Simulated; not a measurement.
# Bi2Te3: guest atoms put in

This session takes Bi2Te3 and sets out to relax the crystal and test it as a host for Ca.

Program: an electronic-structure code. Level of theory: DFT PBE+D3(BJ), scalar-relativistic, plane waves, PAW. These are calculated values, not measurements.

3 further runs of the same task are left out: 3 set aside as unsound or not needed.

**Measured values to compare with.**

From “Unusual non saturating Giant Magneto-resistance in single crystalline Bi2Te3 topological insulator”, 2016, arxiv:1611.02859, for a powder of Bi2Te3 at 300 K: lattice constant a 4.3866 ± 0.0002 Å; lattice constant c 30.4978 ± 0.0013 Å.

The runs below are set against these values where they give the same quantity.

### Step 1. The starting structure

Symmetry: R-3m, No. 166, trigonal system. The conventional cell has a = 4.386 Å, b = 4.386 Å, c = 30.497 Å, α = 90.00°, β = 90.00°, γ = 120.00°. Around Bi (site symmetry 3m) lie 6 Te at 3.07 to 3.25 Å. Te (site symmetry -3m) has 6 Bi at 3.25 Å as nearest neighbours. Around Te (site symmetry 3m) lie 3 Bi at 3.07 Å.

Coordinates:

```
Bi Te
1.0
     2.19300    1.26613   10.16567
    -2.19300    1.26613   10.16567
     0.00000   -2.53226   10.16567
Bi Te
2 3
Direct
  0.40000 0.40000 0.40000
  0.60000 0.60000 0.60000
  0.00000 0.00000 0.00000
  0.20950 0.20950 0.20950
  0.79050 0.79050 0.79050
```

Source of the structure: the Crystallography Open Database.

### Step 2. A first look at the start

input.yaml reads:

```yaml
crystal:
  lattice:
    - [2.193, 1.2661291403, 10.1656666667]
    - [-2.193, 1.2661291403, 10.1656666667]
    - [0.0, -2.5322582807, 10.1656666667]
  atoms:
    - { symbol: Bi, position: [0.4, 0.4, 0.4] }
    - { symbol: Bi, position: [0.6, 0.6, 0.6] }
    - { symbol: Te, position: [0.0, 0.0, 0.0] }
    - { symbol: Te, position: [0.2095, 0.2095, 0.2095] }
    - { symbol: Te, position: [0.7905, 0.7905, 0.7905] }
basis:
  ecutwfc: 420
kpoints:
  mp_grid: { grid: [6, 6, 6] }
hamiltonian:
  xc: pbe
  dispersion: d3bj
scf:
  occupations: { method: gaussian, width: 0.1 }
output:
  forces: true
  stress: true
  eigenvalues: true
```

Command:

```console
$ dft run input.yaml --threads 2 --pin off --max-ram 5120MiB --backend cpu --events-out ev --progress --plain --runs-dir out
```

Output (excerpt; [...] marks lines left out):

```text
Warning: RAYON_NUM_THREADS=2 ignored (pool sized by the plan → 2); use --threads N
[...]
Pseudopotentials: kind: paw
Pseudopotential: Bi, paw, valence charge 15, recommended cutoff 420 eV (normal), Bi.paw
Pseudopotential: Te, paw, valence charge 16, recommended cutoff 420 eV (normal), Te.paw
Functional definition: PBE
[...]
Crystal: 5 atoms, lattice volume = 169.357 Å³
Basis set: ecut = 420 eV, 3345 PW (Γ), FFT grids on a1−a3, a2−a3, a3, exchange–correlation on 60×60×144 points (8 copies of the dense FFT grid, shifted against one another)
Bands: 47, of which v1, the nominal top of the filled ones, is band 39 counted from 1 (38 counted from 0)
Symmetry: 12 space group operations
[...]
SCF converged after 7 iterations
Free energy (F): -45736.347121 eV
[...]
E sigma→0 (E₀):  -45736.347090 eV
Entropy (-TS):   -0.000062 eV (-0.012 meV/atom)
Fermi energy:    9.463563 eV
[...]
--- Forces (eV/Å), atoms counted from 1 ---
  atom   1  Bi     0.00000000    -0.00000000     0.01736193
  atom   2  Bi     0.00000000     0.00000000    -0.01736193
  atom   3  Te    -0.00000000     0.00000000    -0.00000000
  atom   4  Te     0.00000000    -0.00000000     0.03852777
  atom   5  Te     0.00000000     0.00000000    -0.03852777
[...]
--- Stress (GPa, compression-positive) ---
       -0.248484       0.000000      -0.000000
        0.000000      -0.248484       0.000000
       -0.000000       0.000000      -0.449362
  P = ⅓ Tr σ = -0.3154 GPa (-3.154 kbar)
--- Band table (eV; the first three rows and the last of 32) ---
[...]
```

Run time: 1.9 s. Hardware: 2 threads of AMD EPYC 9R45 (Zen 5), shared host; peak memory 0.61 GiB.

From the probe: pressure -0.3 GPa, largest force 0.04 eV/Å, gap on this mesh 0.29 eV. By this gap the next run takes a mesh of 12×12×12 and a smearing of 0.01 eV.

### Step 3. The relaxation

Edit input.yaml of step 2 so:

```diff
@@ -14,3 +14,3 @@
 kpoints:
-  mp_grid: { grid: [6, 6, 6] }
+  mp_grid: { grid: [12, 12, 12] }
 hamiltonian:
@@ -19,3 +19,3 @@
 scf:
-  occupations: { method: gaussian, width: 0.1 }
+  occupations: { method: gaussian, width: 0.01 }
 output:
@@ -24 +24,10 @@
   eigenvalues: true
+  write_density: true
+  write_potential: true
+  elf: true
+  volumetric_format: npy
+relax:
+  adjacent_minimum: "off"
+  f_tol: 0.02
+  max_steps: 70
+  cell: { stress_tol: 0.1 }
```

Command:

```console
$ dft run input.yaml --threads 2 --pin off --max-ram 5120MiB --backend cpu --events-out ev --progress --plain --runs-dir out
```

Output:

```text
Warning: RAYON_NUM_THREADS=2 ignored (pool sized by the plan → 2); use --threads N
basis.fft_grid_basis auto: the FFT boxes are laid along the combinations [[1, -1, 0], [0, 1, 0], [0, -1, 1]] of the cell's own vectors, 4.386, 10.476 and 4.386 Å long. The dense box has 30×72×30 points. Along the cell's own vectors, as sized, it would have 72×72×72, 5.76 times as many. Of the 12 symmetry operations that the crystal satisfies within crystal.symmetry.tolerance (time reversal apart; of a slab, those that keep its plane) the dense box along the cell's own vectors carries 12, and the one as laid loses 8 of those. basis.fft_grid_basis: typed keeps the cell's own vectors: state it where this run's energies or levels are differenced outside the engine with another run's, or held beside a run that keeps those vectors. Those combinations have planes normal to reciprocal vector 3, as the cell's own vectors have. Each planar average written beside output.write_density, output.write_potential has a row for each plane of the box: 30. The volumetric files lie along those combinations, not along the cell's own vectors: a cube or XSF file states them, and fields.json those of NumPy files.
Engine: dft, x86_64-unknown-linux-gnu
[... 4 set-up lines as earlier in the session ...]
  parameter kappa = 0.804
  parameter beta = 0.06672455060314922
  exchange = pbe_x(kappa = kappa, mu = beta*pi^2/3)
  correlation = pbe_c(beta = beta)
Crystal: 5 atoms, lattice volume = 169.357 Å³
Basis set: ecut = 420 eV, 3345 PW (Γ), FFT grids on a1−a2, a2, −a2+a3, exchange–correlation on 60×144×60 points (8 copies of the dense FFT grid, shifted against one another)
Bands: 47, of which v1, the nominal top of the filled ones, is band 39 counted from 1 (38 counted from 0)
[... 1 set-up line as earlier in the session ...]
Space group: R-3m (ITA 166), of the structure as read, at distance tolerance 5.5e-5 Å
k-points: 189 of 1728
Non-local potential: Bi, projectors of the file, l = 0: 2, l = 1: 2, l = 2: 2, l = 3: 2
Non-local potential: Te, projectors of the file, l = 0: 2, l = 1: 2, l = 2: 2, l = 3: 2
PAW form: soft (Blöchl's): semilocal exchange-correlation on the pseudo side does not see the compensation charge
PAW one-centre angular grid: Bi, 590 points (default); XC on 64 Gauss nodes
PAW one-centre angular grid: Te, 590 points (default); XC on 64 Gauss nodes
Initial density: superposition of atomic densities (neutral atoms: chi_scale 0, normalization atom), corrected by the library's trained network
Initial wavefunctions: pseudopotential atomic-orbital guess
Functional: x = pbe(κ = 0.804, μ = 0.2195149727645171), c = pbe(β = 0.06672455060314922)
SCF iter   1: F=—  HF=-45736.350030 eV  |F-HF|=—  |Δ(HF+E_count)|=         —  Δρ=1.01e-3  dr2=2.37e-3  ethr=1.77e-3  ⟨swp⟩=9.1  Hψ=39015  notcnv=0
preconditioner: auto → Resta (q_TF=auto, 2.398 Å⁻¹)  ε∞=4.2  [insulator: Δε(μ)=0.295 eV  Ē_g=8.422 eV  σ=0.010 eV  W_gap=1.00  n_scr=42 (ndim 8)  ℏωp=15.1 eV  f_vac=0.015  D(μ)=0.00/eV (n_scr^D=0)  ε∞_Penn≈4.2]
SCF iter   2: F=—  HF=-45736.346816 eV  |F-HF|=—  |Δ(HF+E_count)|=   3.21e-3  Δρ=5.29e-4  dr2=5.63e-4  ethr=3.04e-6  ⟨swp⟩=3.1  Hψ=20537  notcnv=0  defer=333
SCF iter   3: F=—  HF=-45736.346952 eV  |F-HF|=—  |Δ(HF+E_count)|=   1.36e-4  Δρ=2.64e-4  dr2=1.35e-4  ethr=7.22e-7  ⟨swp⟩=2.0  Hψ=13920  notcnv=0  defer=333
SCF iter   4: F=—  HF=-45736.347044 eV  |F-HF|=—  |Δ(HF+E_count)|=   9.26e-5  Δρ=8.97e-5  dr2=4.19e-5  ethr=1.73e-7  ⟨swp⟩=2.0  Hψ=11481  notcnv=0  defer=333
SCF iter   5: F=—  HF=-45736.347063 eV  |F-HF|=—  |Δ(HF+E_count)|=   1.84e-5  Δρ=4.26e-5  dr2=4.43e-6  ethr=5.38e-8  ⟨swp⟩=2.2  Hψ=10940  notcnv=0  defer=333
SCF iter   6: F=—  HF=-45736.347065 eV  |F-HF|=—  |Δ(HF+E_count)|=   2.09e-6  Δρ=9.70e-6  dr2=1.92e-7  ethr=5.68e-9  ⟨swp⟩=3.0  Hψ=15921  notcnv=0  defer=333
SCF iter   7: F=-45736.347065 eV  HF=-45736.347065 eV  |F-HF|=8.29e-10  |Δ(HF+E_count)|=   2.61e-7  Δρ=2.47e-6  dr2=1.36e-8  ethr=1.28e-10  ⟨swp⟩=16.0  Hψ=70729  notcnv=0
SCF 1 converged in 7 iterations: F = -45736.347065 eV  dr2 = 1.36e-8
relax step   1: F+E_penalty+E_count = -45736.34706512 eV  Δ(F+E_penalty+E_count) = +0.000e0 eV  max|allowed force component| = 5.022e-2 eV/Å  Δτ_max = 0.0000 Å  P = -0.313 GPa  Ω = 169.357 Å³  (7 SCF iters, dr2 threshold 1.00e-7 eV, accepted)
Crystal: 5 atoms, lattice volume = 167.876 Å³
Basis set: ecut = 420 eV, 3297 PW (Γ), FFT grids on a1−a2, a2, −a2+a3, exchange–correlation on 60×144×60 points (8 copies of the dense FFT grid, shifted against one another)
Initial density: handed on by an earlier stage of this run
Initial wavefunctions: those handed on with the density
iter 1 solved again at ethr=5.73e-7 eV; its pass at ethr=3.10e-3 eV (dr2=4.47e-4 eV) is discarded
SCF iter   1: F=—  HF=-45736.347681 eV  |F-HF|=—  |Δ(HF+E_count)|=         —  Δρ=3.24e-4  dr2=4.30e-4  ethr=5.73e-7  ⟨swp⟩=3.2  Hψ=48089  notcnv=0
preconditioner: auto → Resta (q_TF=auto, 2.401 Å⁻¹)  ε∞=4.2  [insulator: Δε(μ)=0.266 eV  Ē_g=8.472 eV  σ=0.010 eV  W_gap=1.00  n_scr=42 (ndim 8)  ℏωp=15.2 eV  f_vac=0.014  D(μ)=0.00/eV (n_scr^D=0)  ε∞_Penn≈4.2]
SCF iter   2: F=—  HF=-45736.347640 eV  |F-HF|=—  |Δ(HF+E_count)|=   4.07e-5  Δρ=2.00e-4  dr2=1.08e-4  ethr=5.52e-7  ⟨swp⟩=1.0  Hψ=8887  notcnv=0
SCF iter   3: F=—  HF=-45736.347626 eV  |F-HF|=—  |Δ(HF+E_count)|=   1.38e-5  Δρ=1.02e-4  dr2=3.87e-5  ethr=1.38e-7  ⟨swp⟩=1.6  Hψ=9344  notcnv=0
SCF iter   4: F=—  HF=-45736.347624 eV  |F-HF|=—  |Δ(HF+E_count)|=   2.38e-6  Δρ=2.19e-5  dr2=1.13e-6  ethr=4.96e-8  ⟨swp⟩=2.0  Hψ=10946  notcnv=0
SCF iter   5: F=-45736.347624 eV  HF=-45736.347624 eV  |F-HF|=1.05e-7  |Δ(HF+E_count)|=   6.62e-7  Δρ=6.61e-6  dr2=9.24e-8  ethr=6.37e-10  ⟨swp⟩=12.5  Hψ=76639  notcnv=0
SCF 2 converged in 5 iterations: F = -45736.347624 eV  dr2 = 9.24e-8
relax step   2: F+E_penalty+E_count = -45736.34762449 eV  Δ(F+E_penalty+E_count) = -5.594e-4 eV  max|allowed force component| = 7.395e-2 eV/Å  Δτ_max = 0.0083 Å  P = +0.265 GPa  Ω = 167.876 Å³  energy of the carried Pulay correction = +2.599e-4 eV  (5 SCF iters, dr2 threshold 4.97e-7 eV, accepted)
Crystal: 5 atoms, lattice volume = 168.458 Å³
iter 1 solved again at ethr=2.23e-7 eV; its pass at ethr=3.10e-3 eV (dr2=1.74e-4 eV) is discarded
SCF iter   1: F=—  HF=-45736.348574 eV  |F-HF|=—  |Δ(HF+E_count)|=         —  Δρ=1.84e-4  dr2=1.34e-4  ethr=2.23e-7  ⟨swp⟩=3.0  Hψ=47151  notcnv=0
preconditioner: auto → Resta (q_TF=auto, 2.400 Å⁻¹)  ε∞=4.2  [insulator: Δε(μ)=0.270 eV  Ē_g=8.450 eV  σ=0.010 eV  W_gap=1.00  n_scr=42 (ndim 8)  ℏωp=15.1 eV  f_vac=0.015  D(μ)=0.00/eV (n_scr^D=0)  ε∞_Penn≈4.2]
SCF iter   2: F=—  HF=-45736.348570 eV  |F-HF|=—  |Δ(HF+E_count)|=   3.38e-6  Δρ=1.07e-4  dr2=2.62e-5  ethr=1.72e-7  ⟨swp⟩=1.1  Hψ=8926  notcnv=0
SCF iter   3: F=—  HF=-45736.348566 eV  |F-HF|=—  |Δ(HF+E_count)|=   4.07e-6  Δρ=5.35e-5  dr2=9.40e-6  ethr=3.36e-8  ⟨swp⟩=2.0  Hψ=10303  notcnv=0
SCF iter   4: F=-45736.348565 eV  HF=-45736.348565 eV  |F-HF|=5.03e-9  |Δ(HF+E_count)|=   1.11e-6  Δρ=1.06e-5  dr2=3.30e-7  ethr=4.38e-10  ⟨swp⟩=10.8  Hψ=75584  notcnv=0
SCF 3 converged in 4 iterations: F = -45736.348565 eV  dr2 = 3.30e-7
relax step   3: F+E_penalty+E_count = -45736.34856504 eV  Δ(F+E_penalty+E_count) = -9.406e-4 eV  max|allowed force component| = 7.871e-3 eV/Å  Δτ_max = 0.0067 Å  P = -0.004 GPa  Ω = 168.458 Å³  energy of the carried Pulay correction = +1.575e-4 eV  (4 SCF iters, dr2 threshold 3.42e-7 eV, accepted)
Initial wavefunctions: pseudopotential atomic-orbital guess (no wavefunctions were taken with the density)
iter 1 solved again at ethr=2.64e-7 eV; its pass at ethr=3.10e-3 eV (dr2=2.06e-4 eV) is discarded
SCF iter   1: F=—  HF=-45736.348390 eV  |F-HF|=—  |Δ(HF+E_count)|=         —  Δρ=1.18e-5  dr2=3.36e-7  ethr=2.64e-7  ⟨swp⟩=4.1  Hψ=64788  notcnv=0
preconditioner: auto → Resta (q_TF=auto, 2.400 Å⁻¹)  ε∞=4.2  [insulator: Δε(μ)=0.271 eV  Ē_g=8.450 eV  σ=0.010 eV  W_gap=1.00  n_scr=42 (ndim 8)  ℏωp=15.1 eV  f_vac=0.014  D(μ)=0.00/eV (n_scr^D=0)  ε∞_Penn≈4.2]
SCF iter   2: F=—  HF=-45736.348407 eV  |F-HF|=—  |Δ(HF+E_count)|=   1.66e-5  Δρ=7.10e-6  dr2=1.33e-7  ethr=4.31e-10  ⟨swp⟩=3.4  Hψ=22065  notcnv=0
SCF iter   3: F=—  HF=-45736.348407 eV  |F-HF|=—  |Δ(HF+E_count)|=   4.76e-8  Δρ=3.98e-6  dr2=5.15e-8  ethr=1.71e-10  ⟨swp⟩=1.4  Hψ=9260  notcnv=0
SCF iter   4: F=—  HF=-45736.348407 eV  |F-HF|=—  |Δ(HF+E_count)|=   2.95e-8  Δρ=1.08e-6  dr2=2.87e-9  ethr=6.61e-11  ⟨swp⟩=2.0  Hψ=11529  notcnv=0
SCF iter   5: F=—  HF=-45736.348407 eV  |F-HF|=—  |Δ(HF+E_count)|=  2.04e-10  Δρ=3.83e-7  dr2=2.61e-10  ethr=3.68e-12  ⟨swp⟩=2.0  Hψ=16254  notcnv=0
SCF iter   6: F=-45736.348407 eV  HF=-45736.348407 eV  |F-HF|=2.18e-11  |Δ(HF+E_count)|=  4.00e-10  Δρ=9.28e-8  dr2=1.97e-11  ethr=1.00e-12  ⟨swp⟩=7.2  Hψ=45808  notcnv=0
SCF 4 converged in 6 iterations: F = -45736.348407 eV  dr2 = 1.97e-11
relax step   4: F+E_penalty+E_count = -45736.34840684 eV  Δ(F+E_penalty+E_count) = +1.582e-4 eV  max|allowed force component| = 7.846e-3 eV/Å  Δτ_max = 0.0000 Å  P = -0.004 GPa  Ω = 168.458 Å³  stress off target by 2.79e-2 GPa  SCF on the basis re-selected at this cell (its energy is not comparable with the rows above)  (6 SCF iters)
basis re-selected at this cell: Δ(F+E_penalty+E_count) = +1.582e-4 eV, ΔP = +0.000 GPa vs the last step (what re-selecting the basis moved, of the pressure what is left beyond the Pulay correction that the steps carried, after the strain that the cell walked since its last selection, with what the two solves' SCF thresholds leave and, on support functions, any second-order correction that the steps lacked; it is no measure of the basis error at this ecutwfc). This SCF's stress stands 2.79e-2 GPa from its target on what of the cell is left free (relax.cell.stress_tol is 1.00e-1 GPa) and its largest allowed force component is 7.85e-3 eV/Å (relax.f_tol is 2.00e-2 eV/Å): within both
SCF converged after 6 iterations
Free energy (F): -45736.348407 eV
Harris-Foulkes:  -45736.348407 eV  (|F-HF|=2.18e-11)
Internal energy: -45736.348407 eV  (E = F + TS)
E sigma→0 (E₀):  -45736.348407 eV
Fermi energy:    9.536126 eV
--- Per-component energies (eV) ---
  E_band       = -985.617239
  E_kinetic    = 1144.804879
  E_local      = -6844.099783  (includes V_loc(G=0)·N_el)
  E_nonlocal   = 191.595853
  E_hartree    = 3417.823310
  E_xc         = -676.759536
  E_vxc        = -602.268276  (∫ρ·V_xc dr)
  E_paw        = -35312.401669  (= ΣΔE_a)
  E_vpaw       = -1711.295016  (= ΣTr[D̂ρ^β])
  E_aug_tail   = -0.001488  (compensation charges beyond the density's cutoff)
  E_ewald      = -7655.058969
  E_disp       = -2.251005  (pairwise vdW)
  E_smearing   = -0.000000  (= −TS)
  E_closure    = -0.000000  (closes the sum)
  Σ components = -45736.348407   (vs F -45736.348407, Δ=0.00e0)
--- Forces (eV/Å), atoms counted from 1 ---
  atom   1  Bi     0.00000000     0.00000000    -0.00238643
  atom   2  Bi     0.00000000    -0.00000000     0.00238643
  atom   3  Te     0.00000000     0.00000000    -0.00000000
  atom   4  Te     0.00000000     0.00000000    -0.00784620
  atom   5  Te     0.00000000    -0.00000000     0.00784620
  max |Σ_I F_I| component: 0.00e0 eV/Å
--- Stress (GPa, compression-positive) ---
        0.008300       0.000000       0.000000
        0.000000       0.008300       0.000000
        0.000000       0.000000      -0.027896
  P = ⅓ Tr σ = -0.0038 GPa (-0.038 kbar)
--- Band table (eV; the first three rows and the last of 189) ---
  k-point 0: bands = ["-27.3196", "-27.3196", "-27.3138", "-27.3138", "-27.3131", "-27.3111", "-27.3111", "-27.3111", "-27.3105", "-27.3105", "-27.1671", "-27.1609", "-27.1609", "-27.1312", "-27.1312", "-13.8195", "-13.8195", "-13.8177", "-13.8177", "-13.8118", "-13.8104", "-13.8072", "-13.8072", "-13.8057", "-13.8057", "-3.9756", "-3.2390", "-2.0331", "0.4946", "0.9536", "7.0798", "7.3176", "7.6332", "7.6332", "7.6617", "7.6617", "8.5071", "8.5071", "9.4005", "9.6718", "10.0358", "10.0358", "11.3553", "11.5166", "11.5166", "14.2347", "14.7446"]
  k-point 1: bands = ["-27.3196", "-27.3195", "-27.3139", "-27.3137", "-27.3130", "-27.3114", "-27.3112", "-27.3111", "-27.3104", "-27.3103", "-27.1671", "-27.1609", "-27.1609", "-27.1312", "-27.1311", "-13.8202", "-13.8188", "-13.8182", "-13.8170", "-13.8113", "-13.8100", "-13.8075", "-13.8071", "-13.8060", "-13.8055", "-3.9142", "-3.1868", "-1.9892", "0.4415", "0.9002", "6.6381", "6.8044", "7.2927", "7.7445", "7.8844", "7.9367", "8.2918", "8.2959", "8.8067", "10.2286", "10.3718", "10.7412", "11.2602", "11.4574", "11.4719", "14.1091", "14.3902"]
  k-point 2: bands = ["-27.3195", "-27.3193", "-27.3140", "-27.3134", "-27.3127", "-27.3120", "-27.3113", "-27.3111", "-27.3102", "-27.3100", "-27.1670", "-27.1610", "-27.1609", "-27.1312", "-27.1309", "-13.8220", "-13.8199", "-13.8172", "-13.8153", "-13.8103", "-13.8090", "-13.8079", "-13.8066", "-13.8065", "-13.8049", "-3.7316", "-3.0345", "-1.8628", "0.2593", "0.7432", "6.1043", "6.1644", "6.8035", "6.9340", "7.6001", "7.9398", "8.2913", "8.4214", "8.8505", "10.5751", "10.7537", "10.9027", "11.4166", "11.4256", "12.3071", "13.5280", "14.4006"]
  k-point 188: bands = ["-27.3196", "-27.3196", "-27.3138", "-27.3138", "-27.3131", "-27.3111", "-27.3111", "-27.3111", "-27.3105", "-27.3105", "-27.1671", "-27.1609", "-27.1609", "-27.1312", "-27.1312", "-13.8195", "-13.8195", "-13.8177", "-13.8177", "-13.8117", "-13.8105", "-13.8072", "-13.8072", "-13.8057", "-13.8057", "-3.8266", "-3.5566", "-1.5339", "-0.3837", "1.5872", "6.5737", "7.5132", "7.5132", "7.8324", "7.9573", "7.9573", "8.2129", "8.2129", "8.9645", "10.2242", "10.5275", "10.5275", "11.0403", "11.0403", "11.1026", "14.0797", "14.9411"]
--- Relaxed structure (3 steps of the walk, 3 accepted, 1 SCFs on fresh bases) ---
  F+E_penalty+E_count = -45736.34840684 eV   max|allowed force component| = 7.846e-3 eV/Å   (the final SCF, on the basis selected at the relaxed cell)
  cell:  # Å, volume = 168.4578 Å³
    - [2.1922008377921913, 1.2656677438004544, 10.119053400078668]
    - [-2.1922008377921913, 1.2656677438004544, 10.119053400078668]
    - [1.8847476273703387e-33, -2.5313354876506793, 10.119053400072442]
  atoms:
    - { symbol: Bi, position: [0.40004152606207793, 0.40004152606207793, 0.4000415260620779] }
    - { symbol: Bi, position: [0.5999584739379221, 0.5999584739379221, 0.5999584739379221] }
    - { symbol: Te, position: [4.1549928090783706e-32, 4.1571883516506314e-32, -8.311233888898644e-32] }
    - { symbol: Te, position: [0.2095508302476184, 0.2095508302476184, 0.20955083024761834] }
    - { symbol: Te, position: [0.7904491697523817, 0.7904491697523817, 0.7904491697523814] }
```

It took 51 s on 2 threads of AMD EPYC 9R45 (Zen 5), shared host; peak memory 1.3 GiB.

Step by step:

| step | E - E(step 1) (eV/cell) | largest force component (eV/Å) | pressure (GPa) | volume (Å³) |
| --- | --- | --- | --- | --- |
| 1 | 0.0000 | 0.0502 | -0.31 | 169.36 |
| 2 | -0.0006 | 0.0739 | 0.26 | 167.88 |
| 3 | -0.0015 | 0.0079 | 0.00 | 168.46 |
| 4 | -0.0013 | 0.0078 | 0.00 | 168.46 |

Step 1 is the start. Step 4 repeats the geometry before it on a plane-wave basis chosen anew for that cell, so its energy need not be comparable with the rows above.

Lengths and angles in the start's conventional setting:

|  | before | after | change |
| --- | --- | --- | --- |
| a (Å) | 4.386 | 4.384 | 0.0 % |
| b (Å) | 4.386 | 4.384 | 0.0 % |
| c (Å) | 30.497 | 30.357 | -0.5 % |
| volume (Å³/atom) | 33.87 | 33.69 | -0.5 % |
| shortest distance (Å) | 3.074 | 3.068 | -0.2 % |
| space group (0.01 Å) | R-3m | R-3m | same |

Forces and stress were held to the start's 12 operations: a distortion of lower symmetry was not tested.

Axes a, b and c in the maps are those of this run's conventional cell (a, b, c = 4.384, 4.384, 30.357 Å).

Density in a lattice plane of the grid's cell (edges 4.38 and 30.36 Å, at 0.000 of the third edge), which holds Bi and Te.

Ten even steps from ' ' (0.01 e/Å³) to '@' (17.55 e/Å³):
```
            
            
            
##          
            
            
            
==..      ..
            
            
            
==..      ..
            
            
            
##          
            
            
            
@@..      ..
```
Columns run along the first of these edges and rows up along the second, over one cell in 6 and 20 even steps from the bottom left corner. Atoms in the plane (fractional): Bi at (0.00, 0.40), Bi at (0.00, 0.60), Te at (0.00, 0.00), Te at (1.00, 0.21), Te at (1.00, 0.79).

ELF in the same plane.

Ten even steps from '0' (0.01) to '9' (0.66):
```
753535
016861
314941
068086
884448
004530
327972
654145
238983
001210
238983
654145
327972
003540
884448
068086
314941
016861
753535
558085
```
Columns run along the first of these edges and rows up along the second, over one cell in 6 and 20 even steps from the bottom left corner. Atoms in the plane (fractional): Bi at (0.00, 0.40), Bi at (0.00, 0.60), Te at (0.00, 0.00), Te at (1.00, 0.21), Te at (1.00, 0.79).

Both are smooth fields of the valence electrons: close to the nuclei they are not physical.

The highest ELF values outside the cores: 0.70 beside Te, off the lines to its neighbours, 1.4 Å from Te; 0.67 on the Te–Bi line, 1.3 Å from Te.

### Step 4. Next: 1 Ca put on empty site 1 in one host cell

The empty site lies 2.85 Å from the nearest host atom; the cell of 1 host cell is widened for the start only if the site is tight.

The cell holds 2 Bi, 3 Te, 1 Ca: a = 11.137 Å, b = 11.137 Å, c = 11.137 Å, α = 22.70°, β = 22.70°, γ = 22.70°.

[end of part 1 of 4]
